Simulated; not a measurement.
# SnAu: debugging inputs, part 3 of 3

The task, for SnAu: alter the input in ways that users do by mistake, and trace each outcome to its cause.

DFT r2SCAN, scalar-relativistic, plane waves, PAW. The steps go on from the part before.

The input of step 2, to which the differences refer:

```yaml
crystal:
  lattice:
    - [4.3139984447, 0.0, 0.0]
    - [-2.1569992223, 3.736032245, 0.0]
    - [0.0, 0.0, 5.512]
  atoms:
    - { symbol: Sn, position: [0.3333333333, 0.6666666667, 0.25] }
    - { symbol: Sn, position: [0.6666666667, 0.3333333333, 0.75] }
    - { symbol: Au, position: [0.0, 0.0, 0.0] }
    - { symbol: Au, position: [0.0, 0.0, 0.5] }
basis:
  ecutwfc: 500
kpoints:
  mp_grid: { grid: [12, 12, 8] }
hamiltonian:
  xc: r2scan
scf:
  occupations: { method: gaussian, width: 0.1 }
output:
  forces: true
  stress: true
  eigenvalues: true
  populations: true
```

## (5) Trial 2: the input is changed

The COD entry's cell or inner coordinates are ideal or old and differ from later refinements, so a difference from it is no clean test against experiment.

input.yaml reads:

```yaml
crystal:
  lattice:
    - [4.3139984447, 0.0, 0.0]
    - [-2.1569992223, 3.736032245, 0.0]
    - [0.0, 0.0, 5.512]
  atoms:
    - { symbol: Sn, position: [0.0, 0.0, 0.5] }
    - { symbol: Sn, position: [0.6666666667, 0.3333333333, 0.75] }
    - { symbol: Au, position: [0.0, 0.0, 0.0] }
    - { symbol: Au, position: [0.3333333333, 0.6666666667, 0.25] }
basis:
  ecutwfc: 500
kpoints:
  mp_grid: { grid: [12, 12, 8] }
hamiltonian:
  xc: r2scan
scf:
  occupations: { method: gaussian, width: 0.1 }
  max_iter: 98
output:
  forces: true
  stress: true
  eigenvalues: true
```

Run with:

```sh
$ dft run input.yaml --threads 1 --pin off --max-ram 2560MiB --backend cpu --events-out ev --progress --plain --runs-dir out
```

Output, shortened:

```text
Warning: RAYON_NUM_THREADS=1 ignored (pool sized by the plan → 1); use --threads N
[...]
Pseudopotentials: kind: paw
Pseudopotential: Sn, paw, valence charge 14, recommended cutoff 500 eV (meta_gga), Sn.paw
Pseudopotential: Au, paw, valence charge 19, recommended cutoff 500 eV (meta_gga), Au.paw
Functional definition: r2SCAN
[...]
Crystal: 4 atoms, lattice volume = 88.838 Å³
[...]
--- Forces (eV/Å), atoms counted from 1 ---
  atom   1  Sn    -0.00000000     0.00000000    -1.39212200
  atom   2  Sn     0.00000000    -0.00000000     1.26288675
  atom   3  Au     0.00000000    -0.00000000     0.12848171
  atom   4  Au     0.00000000     0.00000000     0.00096779
[...]
--- Stress (GPa, compression-positive) ---
        5.934341       0.000000       0.000000
        0.000000       5.934341       0.000000
        0.000000       0.000000       7.071479
  P = ⅓ Tr σ = 6.3134 GPa (63.134 kbar)
--- Band table (eV; the first three rows and the last of 131) ---
[...]
```

Run time: 81 s. Hardware: 1 thread of Intel Xeon Platinum 8259CL at 2.50GHz (Skylake/Cascade Lake), shared host; peak memory 0.83 GiB.

What went wrong: The run ends without an error, yet its numbers are not those of the crystal and state that were meant. The fault is two atoms' positions swapped. Two unlike atoms sit on each other's sites. It gives an energy at zero smearing 249 meV per atom above the sound run's, a pressure of 6.3 GPa against 3.4 and a largest force of 1.39 eV/Å against 0.00. Remedy: the atoms on their own sites.

## (6) Trial 3

input.yaml: that of step 2 with these lines changed.

```diff
@@ -18,2 +18,3 @@
   occupations: { method: gaussian, width: 0.1 }
+  max_iter: 1
 output:
@@ -22,2 +23 @@
   eigenvalues: true
-  populations: true
```

Run with:

```sh
$ dft run input.yaml --threads 1 --pin off --max-ram 2560MiB --backend cpu --events-out ev --progress --plain --runs-dir out
```

Output:

```text
Warning: RAYON_NUM_THREADS=1 ignored (pool sized by the plan → 1); use --threads N
Engine: dft, x86_64-unknown-linux-gnu
Pseudopotentials: kind: paw
Pseudopotential: Sn, paw, valence charge 14, recommended cutoff 500 eV (meta_gga), Sn.paw
Pseudopotential: Au, paw, valence charge 19, recommended cutoff 500 eV (meta_gga), Au.paw
Functional definition: r2SCAN
  parameter k0 = 0.174
  parameter k1 = 0.065
  parameter a1 = 4.9479
  exchange = r2scan_x(k0 = k0, k1 = k1, a1 = a1)
  correlation = r2scan_c
Crystal: 4 atoms, lattice volume = 88.838 Å³
Basis set: ecut = 500 eV, 2247 PW (Γ), exchange–correlation on 128×128×180 points (64 copies of the dense FFT grid, shifted against one another)
Bands: 40, of which v1, the nominal top of the filled ones, is band 33 counted from 1 (32 counted from 0)
Symmetry: 24 space group operations
Space group: P63/mmc (ITA 194), of the structure as read, at distance tolerance 4.5e-5 Å
k-points: 95 of 1152
Non-local potential: Sn, projectors of the file, l = 0: 2, l = 1: 2, l = 2: 2, l = 3: 2
Non-local potential: Au, projectors of the file, l = 0: 3, l = 1: 2, l = 2: 2, l = 3: 1
PAW form: soft (Blöchl's): semilocal exchange-correlation on the pseudo side does not see the compensation charge
PAW frozen core: Sn, regenerated for the run's functional (the file was generated under x = pbe(κ = 0.804, μ = 0.2195149727645171), c = pbe(β = 0.06672455060314922))
PAW frozen core: Au, regenerated for the run's functional (the file was generated under x = pbe(κ = 0.804, μ = 0.2195149727645171), c = pbe(β = 0.06672455060314922))
PAW one-centre angular grid: Sn, 590 points (default); XC on 249 of its mesh's 2787 points in the sphere
PAW one-centre angular grid: Au, 590 points (default); XC on 160 Gauss nodes
Initial density: superposition of atomic densities (neutral atoms: chi_scale 0, normalization atom), corrected by the library's trained network
Initial wavefunctions: pseudopotential atomic-orbital guess
Functional: x = r2scan, c = r2scan; τ floored in thin density (d = 2e-4 eV/Å³)
SCF iter   1: F=—  HF=-38404.780273 eV  |F-HF|=—  |Δ(HF+E_count)|=         —  Δρ=9.15e-3  dr2=9.52e-2  dr2_τ=2.39e-2  ethr=1.77e-3  ⟨swp⟩=5.6  Hψ=37133  notcnv=0
preconditioner: auto → LDOS  [metal: Δε(μ)=0.015 eV  Ē_g=16.555 eV  σ=0.100 eV  W_gap=0.09  n_scr=22 (ndim 8)  ℏωp=27.9 eV  f_vac=0.023  D(μ)=1.38/eV (n_scr^D=2)  β→1.0]
Error: did not converge after 1 iterations: dr2 = 9.52e-2 (threshold 1.00e-7), under the density mixer `msr1`, which `scf.mixing.algorithm: auto` chose by the deck's other keys (type `scf.mixing.algorithm: msr1` to keep it); raise `scf.max_iter`, which need not help a stalled SCF, or adjust the mixing (`scf.mixing`) or, under a smearing, its width (`scf.occupations.width`, in either direction: another width is another result); this SCF holds its density and magnetisation to the symmetry operations that it keeps, and cannot end on a state that breaks one of them: if the state sought breaks one, re-run with `crystal.symmetry.detect: false`, without `crystal.symmetry.time_reversal: true`, on a non-collinear deck whose state breaks time reversal, with `crystal.symmetry.time_reversal: false` beside it (there exact exchange or a DFT+U term alone can polarise the run; a magnetic state wants starting moments), where the deck allows it (that run may end on another state, and need not converge either); this run sums exchange and correlation on more points than the dense box has (`basis.xc_grid`), where a deck that converges on the dense box may not converge: try another level (where the key is left out runs that use forces, runs that use the stress, dielectric runs by a finite field, finite-displacement phonons, runs of phonons.displacement_patterns under a GGA or a meta-GGA, phonons by method: dfpt, dielectric runs by the response, runs on support functions, runs on PAW files under a meta-GGA or a hybrid on one, runs at kind: all_electron or under a hybrid on a GGA, runs under a text's formulas of a gradient, and runs on PAW files that evaluate rPW86 or Becke's exchange or LYP's correlation can take a finer level, which can go by the root key accuracy; a number is taken as typed), or, where it is served, `1`, the dense box, on which forces and the stress change with where the atoms sit on the grid; a lower level also moves a field's Born charges, by the response (dielectric, § Limitations, in the input reference) or by a finite field; under a meta-GGA, try another mixer (`scf.mixing.algorithm: anderson` or `broyden`); mind that the stability of the state on which such a run converges can go unchecked at the default of `scf.lower_state_search`; see `basis.xc_grid`, Limitations — the other mixer that `auto` picks from is left to try (`scf.mixing.algorithm: broyden`); it can need more iterations, either can converge an SCF that the other leaves open, and the two can end on different states; the input reference at `scf.mixing.algorithm` says more, and from which start to try it
```

Wall time 15 s (1 thread of Intel Xeon Platinum 8259CL at 2.50GHz (Skylake/Cascade Lake), shared host); peak memory 0.72 GiB.

**Diagnosis.** The run did not converge. The fault is too few SCF iterations allowed. The limit came before the density residual met its threshold. The cure is a higher limit, or the default one.

## (7) Outcome

What follows sums up all 3 parts.

| quantity | value |
| --- | --- |
| trial 1 | a relaxation cut at too few steps: not converged |
| trial 2 | two atoms' positions swapped: converged, wrong result |
| trial 3 | too few SCF iterations allowed: not converged |

Of the 3 altered inputs in this session: 2 not converged or ended by an error and 1 finished with a wrong result. Those that finish are the dangerous kind: their numbers look like results, and only the log's warnings or a comparison with a sound run give them away. The runs treat Au without spin-orbit coupling. Measured lattice constant a of SnAu: 4.322 Å (quoted in “Electronic structure of Au-Sn compounds grown on Au(111)”, 2019, arxiv:1911.10002). This calculation gives 4.322 Å (0.0 %). That is the cell relaxed with r2SCAN. Against the measured lattice constant c of SnAu, 5.523 Å (quoted in “Electronic structure of Au-Sn compounds grown on Au(111)”, 2019, arxiv:1911.10002), the calculated 5.676 Å is off by +2.8 %. The calculation is for a static lattice.
